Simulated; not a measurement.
# Si: a test of stability by relaxation, part 2 of 2

Aim: for Si, disturb the structure and relax it again.

DFT LDA, scalar-relativistic, plane waves, PAW.

### 5 Relaxing from there

File input.yaml:

```yaml
crystal:
  lattice:
    - [1.827920531, -5.3467323908, -0.0383076869]
    - [1.9056772095, 5.3744947947, 0.0080589598]
    - [-0.1000813427, 0.0547735734, 12.5547266904]
  atoms:
    - { symbol: Si, position: [0.7422016587, 0.2344757406, 0.9410969343] }
    - { symbol: Si, position: [0.2400817172, 0.7878270807, 0.0583507292] }
    - { symbol: Si, position: [0.7613148902, 0.2252522047, 0.5605173345] }
    - { symbol: Si, position: [0.2357366597, 0.7736190113, 0.450469903] }
    - { symbol: Si, position: [0.4044773821, 0.5417490524, 0.1373213224] }
    - { symbol: Si, position: [0.5698836731, 0.3992373483, 0.8458592898] }
    - { symbol: Si, position: [0.4397085431, 0.579871096, 0.3470892897] }
    - { symbol: Si, position: [0.6078627817, 0.4646254776, 0.6654956164] }
    - { symbol: Si, position: [0.9564081648, -0.0009227661, 0.9128709406] }
    - { symbol: Si, position: [0.1044132685, 1.0213999543, 0.085732454] }
    - { symbol: Si, position: [0.9285457541, -0.0071323401, 0.5829225142] }
    - { symbol: Si, position: [0.0093655068, 0.9799981403, 0.412273672] }
basis:
  ecutwfc: 420
kpoints:
  mp_grid: { grid: [8, 8, 2] }
hamiltonian:
  xc: lda
scf:
  occupations: { method: gaussian, width: 0.03 }
output:
  forces: true
  stress: true
  eigenvalues: true
  write_density: true
  write_potential: true
  elf: true
  volumetric_format: npy
relax:
  adjacent_minimum: "off"
  f_tol: 0.01
  max_steps: 80
  cell: { stress_tol: 0.1 }
```

Run with:

```console
dft run input.yaml --threads 2 --pin off --max-ram 5120MiB --backend cpu --events-out ev --progress --plain --runs-dir out
```

What it wrote:

```text
Warning: RAYON_NUM_THREADS=2 ignored (pool sized by the plan → 2); use --threads N
Engine: dft, x86_64-unknown-linux-gnu
Pseudopotentials: kind: paw
Pseudopotential: Si, paw, valence charge 4, recommended cutoff 420 eV (normal), Si.paw
Functional definition: SPW92
  exchange = slater_x
  correlation = pw_c
Crystal: 12 atoms, lattice volume = 251.240 Å³
Basis set: ecut = 420 eV, 4915 PW (Γ)
Bands: 36, of which v1, the nominal top of the filled ones, is band 24 counted from 1 (23 counted from 0)
Symmetry: 1 space group operations
Space group: P1 (ITA 1), of the structure as read, at distance tolerance 6.3e-5 Å
k-points: 68 of 128 (time reversal used)
Non-local potential: Si, projectors of the file, l = 0: 2, l = 1: 2, l = 2: 2
PAW form: soft (Blöchl's): semilocal exchange-correlation on the pseudo side does not see the compensation charge
PAW frozen core: Si, regenerated for the run's functional, and the local potential with it (the file was generated under x = pbe(κ = 0.804, μ = 0.2195149727645171), c = pbe(β = 0.06672455060314922))
PAW one-centre angular grid: Si, 110 points (default); XC on 64 Gauss nodes
Initial density: superposition of atomic densities (neutral atoms: chi_scale 0, normalization atom), corrected by the library's trained network
Initial wavefunctions: pseudopotential atomic-orbital guess
Functional: x = slater, c = lda
SCF iter   1: F=—  HF=-7299.369374 eV  |F-HF|=—  |Δ(HF+E_count)|=         —  Δρ=3.71e-3  dr2=4.68e-2  ethr=1.77e-3  ⟨swp⟩=7.6  Hψ=13814  notcnv=0  defer=43
preconditioner: auto → LDOS  [insulator: Δε(μ)=0.073 eV  Ē_g=7.761 eV  σ=0.030 eV  W_gap=0.58  n_scr=42 (ndim 8)  ℏωp=16.2 eV  f_vac=0.019  D(μ)=0.76/eV (n_scr^D=2)  ε∞_Penn≈5.4  β→1.0]
SCF iter   2: F=—  HF=-7299.367939 eV  |F-HF|=—  |Δ(HF+E_count)|=   1.44e-3  Δρ=1.55e-3  dr2=5.20e-2  ethr=9.75e-5  ⟨swp⟩=3.2  Hψ=5068  notcnv=0  defer=389
SCF iter   3: F=—  HF=-7299.365475 eV  |F-HF|=—  |Δ(HF+E_count)|=   2.46e-3  Δρ=1.11e-3  dr2=4.90e-2  ethr=9.75e-5  ⟨swp⟩=3.2  Hψ=3825  notcnv=0  defer=389
SCF iter   4: F=—  HF=-7299.360556 eV  |F-HF|=—  |Δ(HF+E_count)|=   4.92e-3  Δρ=4.53e-4  dr2=4.98e-3  ethr=9.75e-5  ⟨swp⟩=2.3  Hψ=2560  notcnv=0  defer=389
SCF iter   5: F=—  HF=-7299.359861 eV  |F-HF|=—  |Δ(HF+E_count)|=   6.95e-4  Δρ=1.10e-4  dr2=3.75e-4  ethr=1.04e-5  ⟨swp⟩=2.3  Hψ=2698  notcnv=0  defer=389
SCF iter   6: F=—  HF=-7299.359820 eV  |F-HF|=—  |Δ(HF+E_count)|=   4.06e-5  Δρ=2.13e-5  dr2=5.76e-6  ethr=7.80e-7  ⟨swp⟩=2.1  Hψ=2611  notcnv=0  defer=389
SCF iter   7: F=—  HF=-7299.359847 eV  |F-HF|=—  |Δ(HF+E_count)|=   2.68e-5  Δρ=9.07e-6  dr2=3.76e-7  ethr=1.20e-8  ⟨swp⟩=2.1  Hψ=3835  notcnv=0  defer=389
SCF iter   8: F=-7299.359847 eV  HF=-7299.359847 eV  |F-HF|=5.20e-8  |Δ(HF+E_count)|=   4.35e-8  Δρ=2.87e-6  dr2=6.57e-8  ethr=2.08e-10  ⟨swp⟩=17.0  Hψ=21092  notcnv=0
SCF 1 converged in 8 iterations: F = -7299.359847 eV  dr2 = 6.57e-8
relax step   1: F+E_penalty+E_count = -7299.35984676 eV  Δ(F+E_penalty+E_count) = +0.000e0 eV  max|allowed force component| = 5.632e0 eV/Å  Δτ_max = 0.0000 Å  P = +4.929 GPa  Ω = 251.240 Å³  (8 SCF iters, dr2 threshold 1.00e-7 eV, accepted)
Crystal: 12 atoms, lattice volume = 252.201 Å³
Basis set: ecut = 420 eV, 4929 PW (Γ)
Initial density: handed on by an earlier stage of this run
Initial wavefunctions: those handed on with the density
iter 1 solved again at ethr=8.54e-4 eV; its pass at ethr=3.10e-3 eV (dr2=4.10e-1 eV) is discarded
SCF iter   1: F=—  HF=-7302.208946 eV  |F-HF|=—  |Δ(HF+E_count)|=         —  Δρ=1.00e-2  dr2=4.03e-1  ethr=8.54e-4  ⟨swp⟩=2.1  Hψ=14181  notcnv=0
preconditioner: auto → Resta (q_TF=auto, 2.069 Å⁻¹)  ε∞=5.3  [insulator: Δε(μ)=0.258 eV  Ē_g=7.775 eV  σ=0.030 eV  W_gap=1.00  n_scr=42 (ndim 8)  ℏωp=16.2 eV  f_vac=0.021  D(μ)=0.00/eV (n_scr^D=0)  ε∞_Penn≈5.3]
SCF iter   2: F=—  HF=-7302.108494 eV  |F-HF|=—  |Δ(HF+E_count)|=   1.00e-1  Δρ=4.61e-3  dr2=5.83e-2  ethr=8.40e-4  ⟨swp⟩=3.2  Hψ=4266  notcnv=0
SCF iter   3: F=—  HF=-7302.093299 eV  |F-HF|=—  |Δ(HF+E_count)|=   1.52e-2  Δρ=9.01e-4  dr2=1.67e-3  ethr=1.21e-4  ⟨swp⟩=3.3  Hψ=5136  notcnv=0
SCF iter   4: F=—  HF=-7302.093204 eV  |F-HF|=—  |Δ(HF+E_count)|=   9.50e-5  Δρ=1.52e-4  dr2=2.65e-4  ethr=3.48e-6  ⟨swp⟩=2.5  Hψ=3946  notcnv=0
SCF iter   5: F=—  HF=-7302.093214 eV  |F-HF|=—  |Δ(HF+E_count)|=   9.93e-6  Δρ=6.12e-5  dr2=4.56e-5  ethr=5.53e-7  ⟨swp⟩=2.0  Hψ=2792  notcnv=0
SCF iter   6: F=—  HF=-7302.093213 eV  |F-HF|=—  |Δ(HF+E_count)|=   1.08e-6  Δρ=2.04e-5  dr2=2.76e-6  ethr=9.49e-8  ⟨swp⟩=1.7  Hψ=2823  notcnv=0
SCF iter   7: F=-7302.093213 eV  HF=-7302.093213 eV  |F-HF|=4.46e-8  |Δ(HF+E_count)|=   6.35e-7  Δρ=5.18e-6  dr2=2.25e-7  ethr=2.50e-9  ⟨swp⟩=12.7  Hψ=20008  notcnv=0
SCF 2 converged in 7 iterations: F = -7302.093213 eV  dr2 = 2.25e-7
relax step   2: F+E_penalty+E_count = -7302.09321332 eV  Δ(F+E_penalty+E_count) = -2.733e0 eV  max|allowed force component| = 1.355e0 eV/Å  Δτ_max = 0.1947 Å  P = +1.197 GPa  Ω = 252.201 Å³  energy of the carried Pulay correction = -2.416e-4 eV  (7 SCF iters, dr2 threshold 1.20e-6 eV, accepted)
Crystal: 12 atoms, lattice volume = 254.733 Å³
Basis set: ecut = 420 eV, 4977 PW (Γ)
iter 1 solved again at ethr=5.08e-4 eV; its pass at ethr=3.10e-3 eV (dr2=2.44e-1 eV) is discarded
SCF iter   1: F=—  HF=-7302.605205 eV  |F-HF|=—  |Δ(HF+E_count)|=         —  Δρ=9.32e-3  dr2=2.51e-1  ethr=5.08e-4  ⟨swp⟩=2.5  Hψ=14472  notcnv=0
preconditioner: auto → Resta (q_TF=auto, 2.066 Å⁻¹)  ε∞=5.3  [insulator: Δε(μ)=0.308 eV  Ē_g=7.757 eV  σ=0.030 eV  W_gap=1.00  n_scr=42 (ndim 8)  ℏωp=16.1 eV  f_vac=0.023  D(μ)=0.00/eV (n_scr^D=0)  ε∞_Penn≈5.3]
SCF iter   2: F=—  HF=-7302.555506 eV  |F-HF|=—  |Δ(HF+E_count)|=   4.97e-2  Δρ=4.85e-3  dr2=5.13e-2  ethr=5.08e-4  ⟨swp⟩=2.0  Hψ=2929  notcnv=0  defer=3
SCF iter   3: F=—  HF=-7302.544702 eV  |F-HF|=—  |Δ(HF+E_count)|=   1.08e-2  Δρ=9.83e-4  dr2=6.00e-3  ethr=1.07e-4  ⟨swp⟩=4.3  Hψ=5077  notcnv=0  defer=4
SCF iter   4: F=—  HF=-7302.544019 eV  |F-HF|=—  |Δ(HF+E_count)|=   6.84e-4  Δρ=2.38e-4  dr2=3.80e-4  ethr=1.25e-5  ⟨swp⟩=1.9  Hψ=2744  notcnv=0  defer=4
SCF iter   5: F=—  HF=-7302.544004 eV  |F-HF|=—  |Δ(HF+E_count)|=   1.42e-5  Δρ=6.90e-5  dr2=2.76e-5  ethr=7.92e-7  ⟨swp⟩=2.5  Hψ=3435  notcnv=0  defer=4
SCF iter   6: F=—  HF=-7302.544007 eV  |F-HF|=—  |Δ(HF+E_count)|=   2.19e-6  Δρ=1.88e-5  dr2=3.02e-6  ethr=5.74e-8  ⟨swp⟩=2.2  Hψ=3891  notcnv=0  defer=4
SCF iter   7: F=-7302.544007 eV  HF=-7302.544007 eV  |F-HF|=9.80e-9  |Δ(HF+E_count)|=   8.50e-7  Δρ=4.63e-6  dr2=1.87e-7  ethr=2.50e-9  ⟨swp⟩=13.6  Hψ=20514  notcnv=0
SCF 3 converged in 7 iterations: F = -7302.544007 eV  dr2 = 1.87e-7
relax step   3: F+E_penalty+E_count = -7302.54400739 eV  Δ(F+E_penalty+E_count) = -4.508e-1 eV  max|allowed force component| = 2.353e-1 eV/Å  Δτ_max = 0.1548 Å  P = -0.121 GPa  Ω = 254.733 Å³  energy of the carried Pulay correction = -8.745e-4 eV  (7 SCF iters, dr2 threshold 1.20e-6 eV, accepted)
[... 11 lines left out ...]
relax step   4: F+E_penalty+E_count = -7302.58996350 eV  Δ(F+E_penalty+E_count) = -4.596e-2 eV  max|allowed force component| = 3.682e-2 eV/Å  Δτ_max = 0.0654 Å  P = +0.034 GPa  Ω = 254.033 Å³  energy of the carried Pulay correction = -7.003e-4 eV  (6 SCF iters, dr2 threshold 1.20e-6 eV, accepted)
[... 10 lines left out ...]
relax step   5: F+E_penalty+E_count = -7302.59072813 eV  Δ(F+E_penalty+E_count) = -7.646e-4 eV  max|allowed force component| = 5.980e-3 eV/Å  Δτ_max = 0.0084 Å  P = +0.012 GPa  Ω = 254.113 Å³  energy of the carried Pulay correction = -7.201e-4 eV  (5 SCF iters, dr2 threshold 8.47e-8 eV, accepted)
Initial wavefunctions: pseudopotential atomic-orbital guess (no wavefunctions were taken with the density)
iter 1 solved again at ethr=2.19e-7 eV; its pass at ethr=3.10e-3 eV (dr2=1.05e-4 eV) is discarded
SCF iter   1: F=—  HF=-7302.591879 eV  |F-HF|=—  |Δ(HF+E_count)|=         —  Δρ=2.83e-5  dr2=2.32e-7  ethr=2.19e-7  ⟨swp⟩=3.5  Hψ=20690  notcnv=0
preconditioner: auto → Resta (q_TF=auto, 2.067 Å⁻¹)  ε∞=5.3  [insulator: Δε(μ)=0.376 eV  Ē_g=7.770 eV  σ=0.030 eV  W_gap=1.00  n_scr=42 (ndim 8)  ℏωp=16.1 eV  f_vac=0.022  D(μ)=0.00/eV (n_scr^D=0)  ε∞_Penn≈5.3]
SCF iter   2: F=—  HF=-7302.591905 eV  |F-HF|=—  |Δ(HF+E_count)|=   2.65e-5  Δρ=1.47e-5  dr2=4.95e-8  ethr=4.83e-10  ⟨swp⟩=2.1  Hψ=4065  notcnv=0
SCF iter   3: F=—  HF=-7302.591905 eV  |F-HF|=—  |Δ(HF+E_count)|=   2.22e-7  Δρ=1.81e-6  dr2=1.11e-8  ethr=1.03e-10  ⟨swp⟩=2.1  Hψ=3513  notcnv=0
SCF iter   4: F=-7302.591905 eV  HF=-7302.591905 eV  |F-HF|=6.00e-11  |Δ(HF+E_count)|=   2.07e-9  Δρ=2.56e-7  dr2=2.96e-10  ethr=1.00e-12  ⟨swp⟩=7.6  Hψ=14577  notcnv=0
SCF 6 converged in 4 iterations: F = -7302.591905 eV  dr2 = 2.96e-10
relax step   6: F+E_penalty+E_count = -7302.59190541 eV  Δ(F+E_penalty+E_count) = -1.177e-3 eV  max|allowed force component| = 6.109e-3 eV/Å  Δτ_max = 0.0000 Å  P = +0.019 GPa  Ω = 254.113 Å³  stress off target by 3.54e-2 GPa  SCF on the basis re-selected at this cell (its energy is not comparable with the rows above)  (4 SCF iters)
basis re-selected at this cell: Δ(F+E_penalty+E_count) = -1.177e-3 eV, ΔP = +0.008 GPa vs the last step (what re-selecting the basis moved, of the pressure what is left beyond the Pulay correction that the steps carried, after the strain that the cell walked since its last selection, with what the two solves' SCF thresholds leave and, on support functions, any second-order correction that the steps lacked; it is no measure of the basis error at this ecutwfc). This SCF's stress stands 3.54e-2 GPa from its target on what of the cell is left free (relax.cell.stress_tol is 1.00e-1 GPa) and its largest allowed force component is 6.11e-3 eV/Å (relax.f_tol is 1.00e-2 eV/Å): within both
SCF converged after 4 iterations
Free energy (F): -7302.591905 eV
Harris-Foulkes:  -7302.591905 eV  (|F-HF|=6.00e-11)
Internal energy: -7302.591905 eV  (E = F + TS)
E sigma→0 (E₀):  -7302.591905 eV
Fermi energy:    5.741560 eV
--- Per-component energies (eV) ---
  E_band       = 17.620812
  E_kinetic    = 488.420716
  E_local      = -547.714238  (includes V_loc(G=0)·N_el)
  E_nonlocal   = 325.371286
  E_hartree    = 176.525880
  E_xc         = -658.745922
  E_vxc        = -566.880046  (∫ρ·V_xc dr)
  E_paw        = -5833.838934  (= ΣΔE_a)
  E_vpaw       = -34.628857  (= ΣTr[D̂ρ^β])
  E_aug_tail   = 0.000067  (compensation charges beyond the density's cutoff)
  E_ewald      = -1253.622729
  E_core_change = 1.011969  (= ΣΔE_core)
  E_smearing   = -0.000000  (= −TS)
  E_closure    = 0.000000  (closes the sum)
  Σ components = -7302.591905   (vs F -7302.591905, Δ=0.00e0)
--- Forces (eV/Å), atoms counted from 1 ---
  atom   1  Si    -0.00019055    -0.00382215     0.00112677
  atom   2  Si    -0.00127445     0.00351757    -0.00181550
  atom   3  Si     0.00014434    -0.00480873    -0.00291412
  atom   4  Si     0.00025446     0.00499455     0.00201349
  atom   5  Si     0.00055198    -0.00610910    -0.00196211
  atom   6  Si     0.00115902     0.00308219     0.00249811
  atom   7  Si     0.00030077    -0.00231106     0.00161224
  atom   8  Si    -0.00180758     0.00512645    -0.00069033
  atom   9  Si     0.00315599     0.00006808     0.00218725
  atom  10  Si    -0.00144930     0.00098018    -0.00147792
  atom  11  Si    -0.00154241     0.00098915    -0.00043441
  atom  12  Si     0.00069779    -0.00170741    -0.00014202
  max |Σ_I F_I| component: 1.45e-6 eV/Å
--- Stress (GPa, compression-positive) ---
        0.009054      -0.006134       0.005067
       -0.006134       0.033429      -0.002131
        0.005067      -0.002131       0.015880
  P = ⅓ Tr σ = 0.0195 GPa (0.195 kbar)
--- Band table (eV; the first three rows and the last of 68) ---
  k-point 0: bands = ["-6.7001", "-6.3595", "-5.1127", "-3.7585", "-3.2294", "-2.4213", "-1.4374", "-0.9788", "-0.6665", "0.4032", "0.5258", "1.1561", "1.6696", "1.8231", "2.9723", "3.2109", "3.6753", "3.7574", "3.8797", "3.9256", "4.2416", "4.5509", "5.0096", "5.0817", "6.0842", "6.7138", "6.7782", "6.8613", "7.2780", "7.5775", "7.8349", "7.8777", "8.7745", "8.9577", "9.1684", "9.7462"]
  k-point 1: bands = ["-6.5606", "-6.5602", "-4.5812", "-4.5810", "-2.6375", "-2.6373", "-1.0770", "-1.0767", "-0.4834", "-0.4832", "0.7856", "0.7857", "2.1277", "2.1281", "3.3620", "3.3627", "3.4681", "3.4682", "3.8560", "3.8563", "4.4417", "4.4421", "4.6481", "4.6484", "6.5202", "6.5203", "6.9238", "6.9243", "7.5875", "7.5878", "8.2965", "8.2967", "8.3890", "8.3892", "9.0431", "9.0435"]
  k-point 2: bands = ["-6.5420", "-6.2006", "-4.9770", "-3.6220", "-3.1588", "-2.4331", "-1.6391", "-0.7003", "-0.4312", "0.1837", "0.2851", "1.1279", "1.5468", "1.8756", "2.4408", "2.9564", "3.0752", "3.0865", "3.5452", "3.5465", "3.8621", "4.0532", "4.3621", "4.8784", "6.4428", "7.3473", "7.7186", "7.7579", "7.9314", "8.0010", "8.3133", "8.6585", "8.8441", "9.1435", "9.3607", "9.3938"]
  k-point 67: bands = ["-5.6804", "-5.6797", "-5.1607", "-5.1605", "-3.9443", "-3.9441", "-1.9770", "-1.9768", "0.3287", "0.3294", "1.9695", "1.9697", "2.6671", "2.6675", "3.7172", "3.7174", "4.1405", "4.1406", "4.2488", "4.2493", "4.4120", "4.4124", "5.4303", "5.4304", "5.9618", "5.9623", "7.2146", "7.2148", "7.4487", "7.4492", "7.9288", "7.9294", "8.7370", "8.7372", "9.2058", "9.2070"]
--- Relaxed structure (5 steps of the walk, 5 accepted, 1 SCFs on fresh bases) ---
  F+E_penalty+E_count = -7302.59190541 eV   max|allowed force component| = 6.109e-3 eV/Å   (the final SCF, on the basis selected at the relaxed cell)
  cell:  # Å, volume = 254.1128 Å³
    - [1.8995988131709818, -5.318781262338493, -0.0005026584080901481]
    - [1.9003739989662718, 5.319039110815273, -5.112295593635505e-5]
    - [-0.0018629096871518314, 0.000509331054364362, 12.57254942496593]
  atoms:
    - { symbol: Si, position: [0.7571457354785462, 0.24324948861118273, 0.9450136876654606] }
    - { symbol: Si, position: [0.2431804798919666, 0.7574707622660514, 0.05501991211281367] }
    - { symbol: Si, position: [0.7571392786073615, 0.2428547563891676, 0.5550294931764364] }
    - { symbol: Si, position: [0.24292595325416153, 0.7568132169443648, 0.44501206067293275] }
    - { symbol: Si, position: [0.4285824016678968, 0.5713708772643029, 0.15723147202320056] }
    - { symbol: Si, position: [0.5705434934943235, 0.42810835655876167, 0.8427616507487803] }
    - { symbol: Si, position: [0.42866626990479195, 0.5711054532997764, 0.34277504462642916] }
    - { symbol: Si, position: [0.5720225286146495, 0.4292203308153188, 0.6572218601378054] }
    - { symbol: Si, position: [0.9703546646526732, 0.028279472426391714, 0.9092466097606386] }
    - { symbol: Si, position: [0.02872305975760613, 0.9712054224335859, 0.09070505460732278] }
    - { symbol: Si, position: [0.9718014422606849, 0.029298585766991254, 0.590706352361555] }
    - { symbol: Si, position: [0.028914692415336236, 0.9710232772241064, 0.4092768022066245] }
```

Run time: 5.6 min. Hardware: 2 threads of Intel Xeon at 2.50GHz (Skylake/Cascade Lake), shared host; peak memory 0.8 GiB.

The steps of the relaxation:

```
step  energy from step 1 (eV/cell)  largest force component (eV/Å)  pressure (GPa)  volume (Å³)
   1                        0.0000                          5.6321            4.93       251.24
   2                       -2.7334                          1.3546            1.20       252.20
   3                       -3.1842                          0.2353           -0.12       254.73
   4                       -3.2301                          0.0368            0.03       254.03
   5                       -3.2309                          0.0060            0.01       254.11
   6                       -3.2321                          0.0061            0.02       254.11
```

Step 1 is the start. Step 6 repeats the geometry before it on a plane-wave basis chosen anew for that cell, so its energy need not be comparable with the rows above.

|  | before | after | change |
| --- | --- | --- | --- |
| a (Å) | 5.651 | 5.648 | -0.1 % |
| b (Å) | 5.702 | 5.648 | -0.9 % |
| c (Å) | 12.555 | 12.573 | +0.1 % |
| α (°) | 89.84 | 90.00 | +0.2 % |
| β (°) | 90.77 | 90.01 | -0.8 % |
| γ (°) | 141.60 | 140.69 | -0.6 % |
| volume (Å³/atom) | 20.94 | 21.18 | +1.1 % |
| shortest distance (Å) | 2.022 | 2.321 | +14.8 % |
| space group (0.01 Å) | P1 | Cmcm | changed |

Axes a, b and c in the maps are those of this run's conventional cell (a, b, c = 3.800, 10.638, 12.573 Å).

Density in a lattice plane of the grid's cell (edges 10.64 and 12.57 Å, at 0.000 of the third edge), which holds Si.

Values in e/Å³, 12 rows by 10 columns:
```
0.15 0.54 0.39 0.50 0.33 0.22 0.05 0.07 0.07 0.12
0.28 0.17 0.10 0.23 0.17 0.33 0.04 0.01 0.02 0.09
0.05 0.02 0.01 0.07 0.50 0.24 0.02 0.00 0.01 0.03
0.28 0.17 0.10 0.23 0.17 0.33 0.04 0.01 0.02 0.09
0.15 0.54 0.39 0.50 0.33 0.22 0.05 0.07 0.07 0.12
0.55 0.21 0.32 0.31 0.05 0.05 0.05 0.31 0.32 0.21
0.15 0.12 0.07 0.07 0.05 0.22 0.33 0.50 0.39 0.54
0.28 0.09 0.02 0.01 0.04 0.33 0.17 0.23 0.10 0.17
0.05 0.03 0.01 0.00 0.02 0.24 0.50 0.07 0.01 0.02
0.28 0.09 0.02 0.01 0.04 0.33 0.17 0.23 0.10 0.17
0.15 0.12 0.07 0.07 0.05 0.22 0.33 0.50 0.39 0.54
0.55 0.21 0.32 0.31 0.05 0.05 0.05 0.31 0.32 0.21
```
Columns run along the first of these edges and rows up along the second, over one cell in 10 and 12 even steps from the bottom left corner. Atoms in the plane (fractional): Si at (0.24, 0.95), Si at (0.76, 0.06), Si at (0.24, 0.56), Si at (0.76, 0.45), Si at (0.57, 0.16), Si at (0.43, 0.84), Si at (0.57, 0.34), Si at (0.43, 0.66), Si at (0.03, 0.91), Si at (0.97, 0.09), Si at (0.03, 0.59), Si at (0.97, 0.41).

ELF in the same plane.

Values, 12 rows by 10 columns:
```
0.22 0.86 0.64 0.82 0.62 0.53 0.06 0.15 0.11 0.22
0.61 0.62 0.51 0.79 0.31 0.46 0.12 0.01 0.02 0.21
0.04 0.03 0.02 0.27 0.94 0.71 0.04 0.00 0.01 0.03
0.61 0.62 0.51 0.79 0.31 0.46 0.12 0.01 0.02 0.21
0.22 0.86 0.63 0.82 0.62 0.53 0.06 0.15 0.11 0.22
0.94 0.44 0.43 0.55 0.06 0.04 0.06 0.55 0.43 0.44
0.22 0.22 0.11 0.15 0.06 0.53 0.62 0.82 0.64 0.86
0.61 0.21 0.02 0.01 0.12 0.46 0.31 0.79 0.51 0.62
0.04 0.03 0.01 0.00 0.04 0.71 0.94 0.27 0.02 0.03
0.61 0.21 0.02 0.01 0.12 0.46 0.31 0.79 0.51 0.62
0.22 0.22 0.11 0.15 0.06 0.53 0.62 0.82 0.63 0.86
0.94 0.44 0.43 0.55 0.06 0.04 0.06 0.55 0.43 0.44
```
Columns run along the first of these edges and rows up along the second, over one cell in 10 and 12 even steps from the bottom left corner. Atoms in the plane (fractional): Si at (0.24, 0.95), Si at (0.76, 0.06), Si at (0.24, 0.56), Si at (0.76, 0.45), Si at (0.57, 0.16), Si at (0.43, 0.84), Si at (0.57, 0.34), Si at (0.43, 0.66), Si at (0.03, 0.91), Si at (0.97, 0.09), Si at (0.03, 0.59), Si at (0.97, 0.41).

Both are smooth fields of the valence electrons: close to the nuclei they are not physical.

Outside the cores ELF peaks at 0.95 on the Si–Si line, 1.2 Å from Si.

### 6 What came out

This closing draws on all 2 parts. Changes of volume or cell count from the first structure of part 1.

```
                                 quantity                                    value
                  cost of the disturbance                           269.3 meV/atom
end of the relaxation, from the reference                            +0.0 meV/atom
                        final space group  Cmcm (tolerance 0.05 Å; reference Cmcm)
                            volume change                                  -0.02 %
```

In words: It comes back to the reference (within 1.5 meV/atom), so the structure resists this disturbance.
